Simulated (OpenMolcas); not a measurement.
# Au³⁺ among point charges: CASSCF and CASPT2 levels and susceptibility, part 2 of 2

Aim: the splitting of the states of Au³⁺ in the field of 6 point charges, its lowest levels with spin-orbit coupling and its magnetic susceptibility.

OpenMolcas 26.06; ANO-RCC-VDZP, DKH2, active space 8 electrons in 5 orbitals (5d), orbitals: per spin and parity. Surroundings: 6 point charges of -1.7 e arranged as an octahedron (Oh), 2 Å from the ion. Earlier steps stand in the parts before.

## 6. CASPT2: IPEA 0.25, imaginary shift 0.1 (closed shells correlated: 5s 5p)

a.inp

```
>>> COPY JOB001 $Project.JobIph
&CASPT2
Multistate=10 1 2 3 4 5 6 7 8 9 10
NoMult
Frozen=14 16
IPEA=0.25
Imaginary=0.1
MaxIter=60
WThr=0.0 0.3 0.05
PrWF=0.5
NoMix
>>> COPY JOB002 $Project.JobIph
&CASPT2
Multistate=15 1 2 3 4 5 6 7 8 9 10 11 12 13 14 15
NoMult
Frozen=14 16
IPEA=0.25
Imaginary=0.1
MaxIter=60
WThr=0.0 0.3 0.05
PrWF=0.5
NoMix
```

The program printed:

```text
Orbital specifications:
      -----------------------

      Symmetry species                           1   2
                                                ag  au
      Frozen orbitals                           14  16
      Inactive orbitals                          1   3
      Active orbitals                            5   0
      Secondary orbitals                         7  13
      Deleted orbitals                           0   0
      Number of basis functions                 27  32
Type of calculation                        SS-CASPT2
      Fock operator                              state-specific
      IPEA shift                                 0.25
      Real shift                                 0.00
      Imaginary shift                            0.10
      The input orbitals will be transformed to quasi-canonical
Reference energy:      -18999.6472144475
      E2 (Non-variational):      -0.2536821054
      Shift correction:          -0.0001359203
      E2 (Variational):          -0.2538180258
      Total energy:          -18999.9010324733
      Residual norm:              0.0000000667
      Reference weight:           0.94725
      Contributions to the CASPT2 correlation energy
      Active & Virtual Only:         -0.1378041486
      One Inactive Excited:          -0.0894909572
      Two Inactive Excited:          -0.0263869996
Reference energy:      -18999.6090479861
      E2 (Non-variational):      -0.2526546149
      Shift correction:          -0.0001400412
      E2 (Variational):          -0.2527946561
      Total energy:          -18999.8618426421
      Residual norm:              0.0000001974
      Reference weight:           0.94706
      Contributions to the CASPT2 correlation energy
      Active & Virtual Only:         -0.1369597076
      One Inactive Excited:          -0.0893338323
      Two Inactive Excited:          -0.0263610750
::    CASPT2 Root  1     Total energy: -18999.90103247
::    CASPT2 Root  2     Total energy: -18999.86184264
::    CASPT2 Root  3     Total energy: -18999.86144601
::    CASPT2 Root  4     Total energy: -18999.86052803
::    CASPT2 Root  5     Total energy: -18999.83585174
::    CASPT2 Root  6     Total energy: -18999.83507540
::    CASPT2 Root  7     Total energy: -18999.83507119
::    CASPT2 Root  8     Total energy: -18999.79229861
::    CASPT2 Root  9     Total energy: -18999.79172099
::    CASPT2 Root 10     Total energy: -18999.79171183
Orbital specifications:
      -----------------------

      Symmetry species                           1   2
                                                ag  au
      Frozen orbitals                           14  16
      Inactive orbitals                          1   3
      Active orbitals                            5   0
      Secondary orbitals                         7  13
      Deleted orbitals                           0   0
      Number of basis functions                 27  32
Type of calculation                        SS-CASPT2
      Fock operator                              state-specific
      IPEA shift                                 0.25
      Real shift                                 0.00
      Imaginary shift                            0.10
      The input orbitals will be transformed to quasi-canonical
Reference energy:      -18999.5796895767
      E2 (Non-variational):      -0.2623088235
      Shift correction:          -0.0002034255
      E2 (Variational):          -0.2625122489
      Total energy:          -18999.8422018256
      Residual norm:              0.0000003805
      Reference weight:           0.94281
      Contributions to the CASPT2 correlation energy
      Active & Virtual Only:         -0.1431072252
      One Inactive Excited:          -0.0895965911
      Two Inactive Excited:          -0.0296050072
Reference energy:      -18999.5796895766
      E2 (Non-variational):      -0.2623066386
      Shift correction:          -0.0002033422
      E2 (Variational):          -0.2625099808
      Total energy:          -18999.8421995574
      Residual norm:              0.0000003807
      Reference weight:           0.94281
      Contributions to the CASPT2 correlation energy
      Active & Virtual Only:         -0.1431049426
      One Inactive Excited:          -0.0895966887
      Two Inactive Excited:          -0.0296050073
::    CASPT2 Root  1     Total energy: -18999.84220183
::    CASPT2 Root  2     Total energy: -18999.84219956
::    CASPT2 Root  3     Total energy: -18999.80698402
::    CASPT2 Root  4     Total energy: -18999.80700001
::    CASPT2 Root  5     Total energy: -18999.80590381
::    CASPT2 Root  6     Total energy: -18999.79994867
::    CASPT2 Root  7     Total energy: -18999.78184490
::    CASPT2 Root  8     Total energy: -18999.78201673
::    CASPT2 Root  9     Total energy: -18999.78202357
::    CASPT2 Root 10     Total energy: -18999.75296278
::    CASPT2 Root 11     Total energy: -18999.75296267
::    CASPT2 Root 12     Total energy: -18999.75154907
::    CASPT2 Root 13     Total energy: -18999.75154695
::    CASPT2 Root 14     Total energy: -18999.75154055
::    CASPT2 Root 15     Total energy: -18999.65655346
```

Time for this run: 2.1 s (1 thread, shared host).

SS-CASPT2: lowest energy less the reference's lowest, -0.2538 hartree; reference weights 0.942 to 0.948.

States without spin-orbit coupling:

| state | degeneracy | E (cm-1) | free-ion L (%) |
| --- | --- | --- | --- |
| 3A2 | 1 | 0 | F (100) |
| 3T2 | 3 | 8726 | F (100) |
| 1E | 2 | 12912 | D (74) |
| 3T1 | 3 | 14419 | F (90) |
| 1T2 | 3 | 20719 | D (84) |
| 1A1 | 1 | 22185 | G (95) |
| 3T1 | 3 | 23950 | P (90) |
| 1T1 | 3 | 26133 | G (100) |
| 1E | 2 | 32498 | G (74) |
| 1T2 | 3 | 32809 | G (84) |
| 1A1 | 1 | 53657 | S (95) |

With spin-orbit coupling:

| E (cm-1) | Degeneracy | Label | 2S+1 |
| --- | --- | --- | --- |
| 0 | 3 | T2 | 3 |
| 5880 | 2 | E | 3 |
| 7870 | 3 | T1 | 3 |
| 10260 | 1 | A1 | 3 |
| 11510 | 2 | E | 3 |
| 13870 | 3 | T2 | 3 |
| 17600 | 1 | A2 | 3 |
| 20520 | 3 | T1 | 3 |
| 20740 | 3 | T2 | 3 |
| 25270 | 3 | T2 | 3 |
| 27490 | 1 | A1 | 3 |
| 30070 | 2 | E | 3 |
| 31710 | 1 | A1 | 1 |
| 32160 | 3 | T1 | 3 |
| 32390 | 2 | E | 3 |
| 34050 | 3 | T1 | 1 |
| 36780 | 3 | T2 | 1 |
| 42910 | 2 | E | 1 |
| 43090 | 3 | T2 | 1 |
| 66120 | 1 | A1 | 1 |

Powder χT (cm³ K/mol): 2.37 at 2 K, 2.37 at 5 K, 2.37 at 10 K, 2.37 at 20 K, 2.38 at 50 K, 2.39 at 100 K, 2.40 at 150 K, 2.42 at 200 K, 2.43 at 250 K, 2.44 at 300 K.

A ligand-field fit to the states below 45000 cm-1 gives 10Dq = 8948 cm-1, B = 806 cm-1 and C = 3567 cm-1 (C/B = 4.42), with a deviation of 381 cm-1.

## 7. The methods side by side

A. CASSCF
B. SS-CASPT2, IPEA 0.25, imaginary shift 0.1 (closed shells correlated: 5s 5p)

| method | ground state | first state of that spin (cm-1) | first gap with spin-orbit (cm-1) | χT at 300 K |
| --- | --- | --- | --- | --- |
| A | 3A2 | 3T2 8377 | 5900.8 | 2.47 |
| B | 3A2 | 3T2 8726 | 5878.9 | 2.44 |

## 8. Outcome

This closing draws on all 2 parts.

| quantity | value |
| --- | --- |
| method | SS-CASPT2, IPEA 0.25, imaginary shift 0.1 (closed shells correlated: 5s 5p) |
| spin-free ground state | 3A2, 1-fold in its orbital part |
| first state of the same spin within the active space | 3T2 at 8730 cm⁻¹ |
| lowest level | 3-fold T2 |
| next level | 5878.9 cm⁻¹ |
| χT at 300 K | 2.44 cm³ K/mol |
| effective moment at 300 K | 4.42 μB |

Cost by method:

| method | time of its own steps | time with the reference |
| --- | --- | --- |
| A. CASSCF | 5.3 s | 5.3 s |
| B. SS-CASPT2, IPEA 0.25, imaginary shift 0.1, +5s 5p | 2.1 s | 7.4 s |

Times are of one thread on a shared host.

**Reading.** The spin-free ground state (3A2) comes to 100 % from free-ion F terms and keeps the highest spin of the shell. χT at 300 K is 2.44, against 1.00 cm³ K/mol for the spin alone, so orbital moment adds to it. A ligand-field fit to the states below 45000 cm-1 gives 10Dq = 8948 cm-1, B = 806 cm-1 and C = 3567 cm-1 (C/B = 4.42), with a deviation of 381 cm-1. CASPT2 does not keep the components of a term degenerate, and the means are used. The field of point charges can differ much from that of real complexes. Point charges carry no covalency, so the field is a model and not that of real ligands.

Of two timed runs behind this, the shorter took 2.1 s of wall time and the longer 5.3 s, on one thread (processor not recorded). Launch command: `OMP_NUM_THREADS=1 MOLCAS_MEM=1689 MOLCAS_PROJECT=a pymolcas a.inp > a.log`.
